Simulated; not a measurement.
# CH5NSSi: single points with varied inputs, part 2 of 2

Gaussian basis; the settings change from run to run. The steps go on from the part before.

### 7 B3LYP/cc-pVTZ

This run has unrestricted orbitals, finite nuclei, D3(BJ) with three-body dispersion, high accuracy.

in.yaml

```yaml
crystal:
  periodic: [false, false, false]
  atoms:
    - {symbol: Si, position_ang: [-0.109109, 1.070209, -0.805229]}
    - {symbol: N, position_ang: [0.140951, -0.633166, -0.725478]}
    - {symbol: C, position_ang: [0.218094, -1.470054, 0.202054]}
    - {symbol: S, position_ang: [0.096359, -1.266652, 1.955439]}
    - {symbol: H, position_ang: [-1.319492, 1.307566, -1.628173]}
    - {symbol: H, position_ang: [-0.303219, 1.746822, 0.515488]}
    - {symbol: H, position_ang: [1.079561, 1.667602, -1.460409]}
    - {symbol: H, position_ang: [0.389351, -2.531359, -0.015751]}
    - {symbol: H, position_ang: [-0.103895, 0.062831, 1.944956]}
basis:
  gaussian: {orbitals: cc-pVTZ, nuclear_model: gaussian}
magnetization: {spin_polarized: true, initial_magnetization: 0}
hamiltonian: {xc: {name: B3LYP}, dispersion: d3bjatm}
accuracy: high
output: {forces: true}
```

Launch:

```bash
> dft run in.yaml --threads 2 --pin off --events-out ev --progress --plain --max-ram 4352MiB
```

The log of the run, cut to the lines that bear on the results:

```text
Functional definition: B3LYP
  name "B3LYP"
  cite "Stephens, Devlin, Chabalowski & Frisch, J. Phys. Chem. 98, 11623 (1994) doi:10.1021/j100096a001"
  cite "Becke, Phys. Rev. A 38, 3098 (1988) doi:10.1103/PhysRevA.38.3098"
  cite "Lee, Yang & Parr, Phys. Rev. B 37, 785 (1988) doi:10.1103/PhysRevB.37.785"
  cite "Vosko, Wilk & Nusair, Can. J. Phys. 58, 1200 (1980) doi:10.1139/p80-159"
[...]
3508 factors; integrals over basis functions are off by at most 3.7e-9 eV
[...]
mean field -21324.07641803 eV, -783.6453543845 hartree, gradient 4.6e-8 eV, S^2 0.000000; 0 other end points of the search recorded, 0 dependent functions left out
[...]
reference -21324.07646093 eV, -783.6453559610 hartree; 24, 24 occupied and 174, 174 virtual orbitals, 3508 factors
Total energy: -21324.46528371 eV, -783.6596449348 hartree
Atom 0 at    -0.109109     1.070209    -0.805229 Å, force    -0.042864     0.299054    -0.049409 eV/Å
Atom 1 at     0.140951    -0.633166    -0.725478 Å, force     0.025489    -0.144226    -0.074795 eV/Å
Atom 2 at     0.218094    -1.470054     0.202054 Å, force     0.059103    -0.258201    -0.338389 eV/Å
Atom 3 at     0.096359    -1.266652     1.955439 Å, force    -0.023019     0.007809     0.403990 eV/Å
Atom 4 at    -1.319492     1.307566    -1.628173 Å, force     0.035126     0.000451     0.022816 eV/Å
Atom 5 at    -0.303219     1.746822     0.515488 Å, force     0.006565    -0.020257    -0.041390 eV/Å
Atom 6 at     1.079561     1.667602    -1.460409 Å, force    -0.036682    -0.010451     0.017292 eV/Å
Atom 7 at     0.389351    -2.531359    -0.015751 Å, force    -0.014116     0.078951     0.019049 eV/Å
Atom 8 at    -0.103895     0.062831     1.944956 Å, force    -0.009603     0.046869     0.040837 eV/Å
Dipole moment:    -0.012473     0.030196     0.152396 e Å
```

It took 25 s on 2 threads of Arm Neoverse V2, shared host; peak memory 1.3 GiB.

Largest force 0.430 eV/Å, dipole 0.75 D, ⟨S²⟩ 0.000.

### 8 SVWN5/6-31G

Options: finite nuclei, relativity set to none.

Changes to in.yaml since step 7:

```diff
@@ -13,6 +13,4 @@
 basis:
-  gaussian: {orbitals: cc-pVTZ, nuclear_model: gaussian}
-magnetization: {spin_polarized: true, initial_magnetization: 0}
-hamiltonian: {xc: {name: B3LYP}, dispersion: d3bjatm}
-accuracy: high
+  gaussian: {orbitals: 6-31G, nuclear_model: gaussian}
+hamiltonian: {xc: {name: SVWN5}, pseudopotentials: {relativity: none}}
 output: {forces: true}
```

Launched as before.

The log of the run, cut to the lines that bear on the results:

```text
Functional definition: SVWN5
  name "SVWN5"
  cite "Dirac, Proc. Camb. Phil. Soc. 26, 376 (1930) doi:10.1017/S0305004100016108"
  cite "Slater, Phys. Rev. 81, 385 (1951) doi:10.1103/PhysRev.81.385"
  cite "Vosko, Wilk & Nusair, Can. J. Phys. 58, 1200 (1980) doi:10.1139/p80-159"
[...]
699 factors; integrals over basis functions are off by at most 2.8e-4 eV
[...]
mean field -21225.78224847 eV, -780.0331102794 hartree, gradient 2.1e-5 eV, S^2 0.000000; 0 other end points of the search recorded, 0 dependent functions left out
[...]
reference -21225.78228091 eV, -780.0331114713 hartree; 24, 24 occupied and 30, 30 virtual orbitals, 699 factors
Total energy: -21225.78228091 eV, -780.0331114713 hartree
Atom 0 at    -0.109109     1.070209    -0.805229 Å, force    -0.131605     0.964877    -0.294014 eV/Å
Atom 1 at     0.140951    -0.633166    -0.725478 Å, force     0.109747    -0.504693    -0.619840 eV/Å
Atom 2 at     0.218094    -1.470054     0.202054 Å, force     0.190720    -1.022678    -0.675419 eV/Å
Atom 3 at     0.096359    -1.266652     1.955439 Å, force     0.082991    -1.078425     1.522006 eV/Å
Atom 4 at    -1.319492     1.307566    -1.628173 Å, force    -0.394996     0.103064    -0.266909 eV/Å
Atom 5 at    -0.303219     1.746822     0.515488 Å, force    -0.080298     0.289360     0.554142 eV/Å
Atom 6 at     1.079561     1.667602    -1.460409 Å, force     0.381165     0.218025    -0.213525 eV/Å
Atom 7 at     0.389351    -2.531359    -0.015751 Å, force     0.036044    -0.246461    -0.007249 eV/Å
Atom 8 at    -0.103895     0.062831     1.944956 Å, force    -0.193770     1.276932     0.000808 eV/Å
Dipole moment:    -0.039935     0.238406     0.088840 e Å
```

It took 0.75 s on 2 threads of Arm Neoverse V2, shared host; peak memory 0.42 GiB.

Largest force 1.867 eV/Å, dipole 1.24 D.

### 9 r2SCAN/def2-TZVPD

Options: multiplicity 3, restricted open-shell orbitals, atoms shaken by 0.03 Å, high accuracy.

in.yaml

```yaml
crystal:
  periodic: [false, false, false]
  atoms:
    - {symbol: Si, position_ang: [-0.135360, 1.071105, -0.791888]}
    - {symbol: N, position_ang: [0.082139, -0.617450, -0.758196]}
    - {symbol: C, position_ang: [0.172951, -1.512706, 0.219432]}
    - {symbol: S, position_ang: [0.137021, -1.238737, 1.969021]}
    - {symbol: H, position_ang: [-1.337065, 1.307228, -1.627524]}
    - {symbol: H, position_ang: [-0.315396, 1.792994, 0.521726]}
    - {symbol: H, position_ang: [1.103920, 1.641284, -1.483014]}
    - {symbol: H, position_ang: [0.370658, -2.542744, -0.002906]}
    - {symbol: H, position_ang: [-0.123597, 0.085207, 1.957882]}
basis:
  gaussian: {orbitals: def2-TZVPD}
magnetization: {spin_polarized: false, initial_magnetization: 2}
hamiltonian: {xc: {name: r2SCAN}}
accuracy: high
output: {forces: true}
```

Same command.

The log of the run, cut to the lines that bear on the results:

```text
Functional definition: r2SCAN
  name "r2SCAN"
  cite "Furness, Kaplan, Ning, Perdew & Sun, J. Phys. Chem. Lett. 11, 8208 (2020) doi:10.1021/acs.jpclett.0c02405"
  cite "Furness, Kaplan, Ning, Perdew & Sun, J. Phys. Chem. Lett. 11, 9248 (2020) doi:10.1021/acs.jpclett.0c03077"
  parent r2scan
[...]
3502 factors; integrals over basis functions are off by at most 4.1e-9 eV
[...]
mean field -21316.23039757 eV, -783.3570184509 hartree, gradient 2.9e-8 eV, S^2 2.000000; 4 other end points of the search recorded, 0 dependent functions left out
[...]
reference -21316.23040376 eV, -783.3570186781 hartree; 25, 23 occupied and 183, 185 virtual orbitals, 3502 factors
Total energy: -21316.23040376 eV, -783.3570186781 hartree
Atom 0 at    -0.135360     1.071105    -0.791888 Å, force     0.519861     0.907930    -1.726029 eV/Å
Atom 1 at     0.082139    -0.617450    -0.758196 Å, force     0.053709     0.877504     1.834302 eV/Å
Atom 2 at     0.172951    -1.512706     0.219432 Å, force    -0.131205    -1.393219     0.174892 eV/Å
Atom 3 at     0.137021    -1.238737     1.969021 Å, force     0.130716     0.421459    -0.358043 eV/Å
Atom 4 at    -1.337065     1.307228    -1.627524 Å, force    -0.021754     0.319672    -0.013179 eV/Å
Atom 5 at    -0.315396     1.792994     0.521726 Å, force     0.062657    -0.603482    -0.106821 eV/Å
Atom 6 at     1.103920     1.641284    -1.483014 Å, force    -0.640228     0.062725     0.340515 eV/Å
Atom 7 at     0.370658    -2.542744    -0.002906 Å, force     0.054707    -0.444252    -0.147353 eV/Å
Atom 8 at    -0.123597     0.085207     1.957882 Å, force    -0.028462    -0.148335     0.001715 eV/Å
Dipole moment:    -0.048894     0.125846     0.015556 e Å
```

Wall time 89 s (2 threads of Arm Neoverse V2, shared host); peak memory 1.4 GiB.

Largest force 2.034 eV/Å, dipole 0.65 D.

### 10 B97/def2-TZVPP

Set apart from the defaults: charge +1, multiplicity 2.

in.yaml

```yaml
crystal:
  periodic: [false, false, false]
  atoms:
    - {symbol: Si, position_ang: [-0.109109, 1.070209, -0.805229]}
    - {symbol: N, position_ang: [0.140951, -0.633166, -0.725478]}
    - {symbol: C, position_ang: [0.218094, -1.470054, 0.202054]}
    - {symbol: S, position_ang: [0.096359, -1.266652, 1.955439]}
    - {symbol: H, position_ang: [-1.319492, 1.307566, -1.628173]}
    - {symbol: H, position_ang: [-0.303219, 1.746822, 0.515488]}
    - {symbol: H, position_ang: [1.079561, 1.667602, -1.460409]}
    - {symbol: H, position_ang: [0.389351, -2.531359, -0.015751]}
    - {symbol: H, position_ang: [-0.103895, 0.062831, 1.944956]}
basis:
  gaussian: {orbitals: def2-TZVPP}
total_charge: 1
magnetization: {spin_polarized: true, initial_magnetization: 1}
hamiltonian: {xc: {name: B97}}
output: {forces: true}
```

The command is unchanged.

The log of the run, cut to the lines that bear on the results:

```text
Functional definition: B97
  name "B97"
  cite "Becke, J. Chem. Phys. 107, 8554 (1997) doi:10.1063/1.475007"
[...]
      + integral(e_c_pw_opposite_spin*poly(b97_u_opposite, cos0, cos1, cos2))
1217 factors; their error is unknown
[...]
mean field -21310.35385078 eV, -783.1410593394 hartree, gradient 1.7e-5 eV, S^2 0.759186; 3 other end points of the search recorded, 0 dependent functions left out
[...]
reference -21310.35387790 eV, -783.1410603360 hartree; 24, 23 occupied and 192, 193 virtual orbitals, 1217 factors
Total energy: -21310.35387790 eV, -783.1410603360 hartree
Atom 0 at    -0.109109     1.070209    -0.805229 Å, force    -0.305800     2.888643    -1.953296 eV/Å
Atom 1 at     0.140951    -0.633166    -0.725478 Å, force     0.005829    -0.681252     1.833753 eV/Å
Atom 2 at     0.218094    -1.470054     0.202054 Å, force     0.126319    -1.018272     0.391043 eV/Å
Atom 3 at     0.096359    -1.266652     1.955439 Å, force     0.056733    -0.129163    -0.629833 eV/Å
Atom 4 at    -1.319492     1.307566    -1.628173 Å, force     0.076236    -0.214367     0.146399 eV/Å
Atom 5 at    -0.303219     1.746822     0.515488 Å, force     0.076433    -0.657618     0.232051 eV/Å
Atom 6 at     1.079561     1.667602    -1.460409 Å, force    -0.033877    -0.234765     0.140388 eV/Å
Atom 7 at     0.389351    -2.531359    -0.015751 Å, force     0.018818    -0.079013    -0.199095 eV/Å
Atom 8 at    -0.103895     0.062831     1.944956 Å, force    -0.020691     0.125807     0.038590 eV/Å
Dipole moment:     0.010487    -0.094682     0.023519 e Å
```

Run time: 40 s. Hardware: 2 threads of Arm Neoverse V2, shared host; peak memory 0.81 GiB.

Largest force 3.500 eV/Å, ⟨S²⟩ 0.759.

### 11 The runs in one table

| level | charge | multiplicity | geometry | functions | energy (eV) | time |
| --- | --- | --- | --- | --- | --- | --- |
| rPW86-PBE/6-31G* | 0 | 1 | relaxed | 78 | -21338.561 | 4.1 s |
| LC-wPBE/cc-pVTZ-DK | 0 | 1 | relaxed | 198 | -21362.919 | 13 s |
| RPBE/cc-pVDZ | 1 | 2 | shaken | 89 | -21310.087 | 3.3 s |
| MP2/x2c-TZVPPall | 0 | 1 | scaled | 216 | -21344.409 | 9 s |
| rPW86-PBE/aug-pcseg-2 | 0 | 1 | relaxed | 307 | -21347.252 | 15 s |
| B3LYP/cc-pVTZ | 0 | 1 | relaxed | 198 | -21324.465 | 25 s |
| SVWN5/6-31G | 0 | 1 | relaxed | 54 | -21225.782 | 0.75 s |
| r2SCAN/def2-TZVPD | 0 | 3 | shaken | 208 | -21316.230 | 89 s |
| B97/def2-TZVPP | 1 | 2 | relaxed | 216 | -21310.354 | 40 s |

### 12 Outcome

What follows sums up all 2 parts.

| quantity | value |
| --- | --- |
| runs | 9 |
| quickest | SVWN5/6-31G, 0.75 s |
| slowest | r2SCAN/def2-TZVPD, 89 s |
| spread of total energies, same state and geometry | 137.1 eV |
| dipole, same state and geometry | 0.75 to 1.24 D |

In words: r2SCAN/def2-TZVPD took 119 times as long as SVWN5/6-31G. The jobs differ in tasks and options as well as level. The totals spread over 137 eV; they can't be compared across methods or bases. Some of these runs are scalar-relativistic and others not, which shifts the totals of all-electron atoms past neon by eV; core potentials, where a basis has them, take the core out of the total altogether. At the PBE0-D4/def2-TZVP geometry and in the same state, runs without warnings or point charges leave forces up to 1.87 eV/Å (SVWN5/6-31G), against 4.7 eV/Å where the atoms were moved. At that geometry and state the dipole changes by 65 % between the lowest and highest value.
